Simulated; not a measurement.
# CdTe: response to strain, part 2 of 2

Aim: deform CdTe (equal xx and yy strain of +3 %) and compute stress, forces and field gradients with LAPW, PAW and all-electron datasets made for the crystal.

DFT PBEsol; a Materials Project cell. «Crystal datasets» are all-electron PAW datasets made for this crystal. Earlier steps stand in the parts before.

### Step 5. All-electron PAW on datasets made for the crystal

Input file input.yaml:

```yaml
crystal:
  lattice:
    - [4.7722651688, 0.0, 0.0]
    - [-2.3861325844, 4.1329028698, 0.0]
    - [0.0, 0.0, 7.60243218]
  atoms:
    - { symbol: Cd, position: [0.3333333333, 0.6666666667, 0.00036456] }
    - { symbol: Cd, position: [0.6666666667, 0.3333333333, 0.50036456] }
    - { symbol: Te, position: [0.3333333333, 0.6666666667, 0.37463544] }
    - { symbol: Te, position: [0.6666666667, 0.3333333333, 0.87463544] }
kpoints:
  mp_grid: { grid: [8, 8, 4] }
scf:
  occupations: { method: fermi_dirac, width: 0.01 }
hamiltonian:
  xc: pbesol
  pseudopotentials: { kind: all_electron, datasets: crystal }
output:
  forces: true
  stress: true
  eigenvalues: true
  efg: { contact_densities: true }
```

Run with:

```console
dft run input.yaml --threads 1 --pin off --max-ram 6144MiB --backend cpu --events-out ev --progress --plain --runs-dir out
```

Standard output:

```text
hamiltonian.pseudopotentials.datasets: crystal makes datasets for this crystal and solves the spheres of its atoms anew in each pass: cutoff 240.0 eV, the density's 960.0 eV; for an error of 0.50 meV an atom under PBE, 2.0 meV for the cell; an energy difference from a run of another recipe may be off by several times the error for the cell, under r2SCAN by more, where some 0.1 meV an atom stays at smaller errors; Cd in spheres of 1.376 Å, 12 of its electrons in bands, 8 on its site; Te in spheres of 1.376 Å, 6 of its electrons in bands, 10 on its site; only band paths and densities of states list, in semicore columns, the levels of the semicore shells that are solved separately: 4s of Cd, 4p of Cd, 4d of Te
Cd, Te: output.efg is read without spin–orbit coupling, which moves field gradients at and beside such atoms by some per cent and up to a factor of two; PAW files take it under magnetization.noncollinear and magnetization.spin_orbit
Engine: dft
Pseudopotentials: kind: all_electron
Pseudopotential: Cd, paw, valence charge 20, recommended cutoff 240 eV (normal), Koelling and Harmon's equation, gaussian nucleus
Pseudopotential: Te, paw, valence charge 16, recommended cutoff 240 eV (normal), Koelling and Harmon's equation, gaussian nucleus
Functional definition: PBEsol
  exchange = pbesol_x
  correlation = pbesol_c
Crystal: 4 atoms, lattice volume = 149.945 Å³
Basis set: ecut = 240 eV, 1243 PW (Γ), exchange–correlation on 50×50×80 points (8 copies of the dense FFT grid, shifted against one another)
Bands: 22, of which v1, the nominal top of the filled ones, is band 18 counted from 1 (17 counted from 0)
Symmetry: 12 space group operations
Space group: P63mc (ITA 186), of the structure as read, at distance tolerance 5.3e-5 Å
k-points: 30 of 256 (time reversal used)
Non-local potential: Cd, projectors of the file, l = 0: 1, l = 1: 1, l = 2: 2
Non-local potential: Te, projectors of the file, l = 0: 1, l = 1: 1
PAW form: soft (Blöchl's): semilocal exchange-correlation on the pseudo side does not see the compensation charge
PAW one-centre angular grid: Cd, 590 points (default); XC on its mesh's 1869 points in the sphere
PAW one-centre angular grid: Te, 110 points (default); XC on its mesh's 1857 points in the sphere
Initial density: superposition of atomic densities (neutral atoms: chi_scale 0, normalization atom)
Initial wavefunctions: pseudopotential atomic-orbital guess
Functional: x = pbesol(κ = 0.804, μ = 0.12345679012345678), c = pbesol(β = 0.046)
iter 1 solved again at ethr=4.34e-3 eV; its pass at ethr=1.00e-1 eV (dr2=1.56e0 eV) is discarded
SCF iter   1: F=—  HF=-673943.895575 eV  |F-HF|=—  |Δ(HF+E_count)|=         —  Δρ=2.17e-2  dr2=1.51e0  ethr=4.34e-3  ⟨swp⟩=4.6  Hψ=3531  notcnv=0
preconditioner: auto → Resta (q_TF=auto, 2.151 Å⁻¹)  ε∞=5.0  [insulator: Δε(μ)=0.828 eV  Ē_g=9.140 eV  σ=0.010 eV  W_gap=1.00  n_scr=22 (ndim 8)  ℏωp=18.2 eV  f_vac=0.045  D(μ)=0.00/eV (n_scr^D=0)  ε∞_Penn≈5.0]
SCF iter   2: F=—  HF=-673943.469090 eV  |F-HF|=—  |Δ(HF+E_count)|=   4.26e-1  Δρ=1.08e-2  dr2=2.83e-1  ethr=4.19e-3  ⟨swp⟩=2.9  Hψ=1396  notcnv=0  defer=1
iter 3 solved again at ethr=5.93e-5 eV; its pass at ethr=7.86e-4 eV (dr2=2.13e-2 eV) is discarded
SCF iter   3: F=—  HF=-673943.398867 eV  |F-HF|=—  |Δ(HF+E_count)|=   7.02e-2  Δρ=3.46e-3  dr2=2.00e-2  ethr=5.93e-5  ⟨swp⟩=2.9  Hψ=3141  notcnv=0  defer=9
SCF iter   4: F=—  HF=-673943.395300 eV  |F-HF|=—  |Δ(HF+E_count)|=   3.57e-3  Δρ=1.53e-3  dr2=2.63e-3  ethr=5.57e-5  ⟨swp⟩=3.3  Hψ=1811  notcnv=0  defer=7
SCF iter   5: F=—  HF=-673943.399111 eV  |F-HF|=—  |Δ(HF+E_count)|=   3.81e-3  Δρ=5.13e-4  dr2=3.97e-4  ethr=7.31e-6  ⟨swp⟩=3.3  Hψ=1411  notcnv=0  defer=9
SCF iter   6: F=—  HF=-673943.399252 eV  |F-HF|=—  |Δ(HF+E_count)|=   1.41e-4  Δρ=2.28e-4  dr2=1.05e-4  ethr=1.10e-6  ⟨swp⟩=2.4  Hψ=1466  notcnv=0  defer=5
SCF iter   7: F=—  HF=-673943.399348 eV  |F-HF|=—  |Δ(HF+E_count)|=   9.58e-5  Δρ=5.34e-5  dr2=6.51e-6  ethr=2.93e-7  ⟨swp⟩=3.4  Hψ=1510  notcnv=0  defer=5
SCF iter   8: F=—  HF=-673943.399373 eV  |F-HF|=—  |Δ(HF+E_count)|=   2.52e-5  Δρ=1.78e-5  dr2=9.49e-7  ethr=1.81e-8  ⟨swp⟩=3.4  Hψ=1669  notcnv=0  defer=4
SCF iter   9: F=-673943.399375 eV  HF=-673943.399375 eV  |F-HF|=1.08e-7  |Δ(HF+E_count)|=   2.04e-6  Δρ=4.67e-6  dr2=5.23e-8  ethr=2.64e-9  ⟨swp⟩=3.4  Hψ=1530  notcnv=0  defer=3
SCF 1 converged in 9 iterations: F = -673943.399376 eV  dr2 = 5.23e-8
  Residual-converged pass: ⟨swp⟩=4.0  Hψ=1853  notcnv=0  max |occ|·‖R‖ = 6.7e-6 eV (tolerance 6.7e-6 eV)  dr2=5.39e-8  dr2_onsite=2.11e-8  max |Δocc| = 6.5e-15
SCF converged after 9 iterations
Free energy (F): -673943.399376 eV
Harris-Foulkes:  -673943.399376 eV  (|F-HF|=1.08e-7)
Internal energy: -673943.399376 eV  (E = F + TS)
E sigma→0 (E₀):  -673943.399376 eV
Past the cutoff: the bands carry plane waves up to 1.75 times it, of which those up to 1.5 times it add -0.000305 eV an atom, each by itself; the spheres take 0.000461 eV an atom off the energy for waves past 1.75 times it
By the cutoff:   a pressure is off by up to 0.007 GPa (1.2 times the spheres' own share and the shells' term, over an atom's volume, and 0.004 GPa: a bound that held against runs at twice the plane waves)
Past the cutoffs: a stress includes 0.0013 GPa for waves and charges beyond them, in addition to the slope of what the spheres take
In the spheres:  the bands' charges fall short by 3.2e-6 e at most (sound up to 1e-3), those of shells solved beside the bands by 3.6e-7 e (sound up to 5e-4)
Fermi energy:    7.490748 eV
--- Per-component energies (eV) ---
  The terms above E_closure are by the made datasets' own strengths, without shells solved beside the bands.
--- Forces (eV/Å), atoms counted from 1 ---
  atom   1  Cd    -0.00000000    -0.00000000    -0.13224089
  atom   2  Cd    -0.00000000     0.00000000    -0.13224089
  atom   3  Te     0.00000000    -0.00000000     0.13222559
  atom   4  Te    -0.00000000     0.00000000     0.13222559
  max |Σ_I F_I| component: 3.06e-5 eV/Å
--- Stress (GPa, compression-positive) ---
       -3.502326       0.000000       0.000000
        0.000000      -3.502326      -0.000000
        0.000000      -0.000000      -1.939501
  P = ⅓ Tr σ = -2.9814 GPa (-29.814 kbar)
  It holds what live shells' own plane waves past their cutoff add
--- PAW observables at the nuclei: V_zz in 10²¹ V/m², potentials from the cell's mean, atoms counted from 1 ---
  atom   1  Cd V_zz =    -1.652752   η = 0.0000   by run symmetry: allowed
            electrostatic potential = -7700.923674 V   contact ρ = 1034361.075805 e/Å³
  atom   2  Cd V_zz =    -1.652752   η = 0.0000   by run symmetry: allowed
            electrostatic potential = -7700.923674 V   contact ρ = 1034361.075805 e/Å³
  atom   3  Te V_zz =    -0.048047   η = 0.0000   by run symmetry: allowed
            electrostatic potential = -8642.982015 V   contact ρ = 1466468.659444 e/Å³
  atom   4  Te V_zz =    -0.048047   η = 0.0000   by run symmetry: allowed
            electrostatic potential = -8642.982015 V   contact ρ = 1466468.659444 e/Å³
--- Band table (eV; the first three rows and the last of 30) ---
  k-point 0: bands = ["-3.4451", "-3.1017", "-0.7083", "-0.6813", "-0.6813", "-0.6405", "-0.6405", "-0.5119", "-0.5119", "-0.4856", "-0.4856", "-0.1974", "3.2930", "6.5300", "6.5300", "7.2597", "7.2656", "7.2656", "7.7065", "8.6456"]
  k-point 1: bands = ["-3.3927", "-3.1488", "-0.6766", "-0.6766", "-0.6713", "-0.6478", "-0.6478", "-0.5070", "-0.5070", "-0.4883", "-0.4883", "-0.3284", "3.7186", "6.0647", "6.6264", "6.6264", "7.1444", "7.1444", "8.7155", "8.7771"]
  k-point 2: bands = ["-3.2681", "-3.2681", "-0.6635", "-0.6635", "-0.6635", "-0.6635", "-0.5426", "-0.5426", "-0.4966", "-0.4966", "-0.4966", "-0.4966", "4.7547", "4.7547", "6.8733", "6.8733", "6.8733", "6.8733", "9.0391", "9.0391"]
  k-point 29: bands = ["-3.0519", "-3.0519", "-0.6306", "-0.6306", "-0.6065", "-0.6065", "-0.5162", "-0.5162", "-0.4999", "-0.4999", "-0.1297", "-0.1297", "3.4134", "3.4134", "5.2854", "5.2854", "6.3343", "6.3343", "10.0651", "10.0651"]
```

It took 10 s on 1 thread of Intel Xeon 6975P-C (Granite Rapids), shared host; peak memory 0.69 GiB.

In short: pressure -2.98 GPa; gap on the k mesh 0.44 eV; largest force 0.132 eV/Å; Vzz Cd1 -1.65 (η = 0.00), Te3 -0.05 (η = 0.00) (10²¹ V/m²).

### Step 6. Side by side

Stress (GPa, compression positive):

```
          method     xx     yy     zz    yz    xz    xy
            LAPW  -3.50  -3.50  -1.94  0.00  0.00  0.00
             PAW  -3.51  -3.51  -1.95  0.00  0.00  0.00
crystal datasets  -3.50  -3.50  -1.94  0.00  0.00  0.00
```

Forces (eV/Å):

```
atom  LAPW x  LAPW y  LAPW z  PAW x  PAW y   PAW z  crystal datasets x  crystal datasets y  crystal datasets z
 Cd1   0.000   0.000  -0.132  0.000  0.000  -0.132               0.000               0.000              -0.132
 Cd2   0.000   0.000  -0.132  0.000  0.000  -0.132               0.000               0.000              -0.132
 Te3   0.000   0.000   0.132  0.000  0.000   0.132               0.000               0.000               0.132
 Te4   0.000   0.000   0.132  0.000  0.000   0.132               0.000               0.000               0.132
```

| method | pressure (GPa) | gap on the k mesh (eV) | largest force (eV/Å) | Vzz Cd1 (10²¹ V/m²) | Vzz Te3 (10²¹ V/m²) | SCF cycles, all passes |
| --- | --- | --- | --- | --- | --- | --- |
| LAPW | -2.98 | 0.44 | 0.132 | – | – | 9 |
| PAW | -2.99 | 0.44 | 0.132 | -1.62 | -0.04 | 7 |
| crystal datasets | -2.98 | 0.44 | 0.132 | -1.65 | -0.05 | 9 |

### Step 7. What came out

What follows sums up all 2 parts.

| quantity | value |
| --- | --- |
| pressure | LAPW -2.98, PAW -2.99, crystal datasets -2.98 GPa |
| largest shear or deviatoric stress (LAPW) | 1.04 GPa |

What this shows: The largest part of the stress beyond the pressure is 1.04 GPa in size, in the zz component; the atoms are carried along and not relaxed. No run of the undeformed cell stands beside it, so the pressure holds what the given cell had before the change. PAW: stress within 0.01 GPa of LAPW, forces within 1 meV/Å. Crystal datasets: stress within 0.01 GPa of LAPW, forces within 1 meV/Å. Spin-orbit coupling is left out, though the cell holds Te; in elements this heavy it can shift bands and gaps by tenths of an eV.

The gaps are Kohn-Sham values of a semilocal functional, not quasiparticle or optical gaps. Such gaps usually fall short of the measured ones; spin-orbit coupling, left out here, narrows gaps with Te, so the two errors partly cancel.
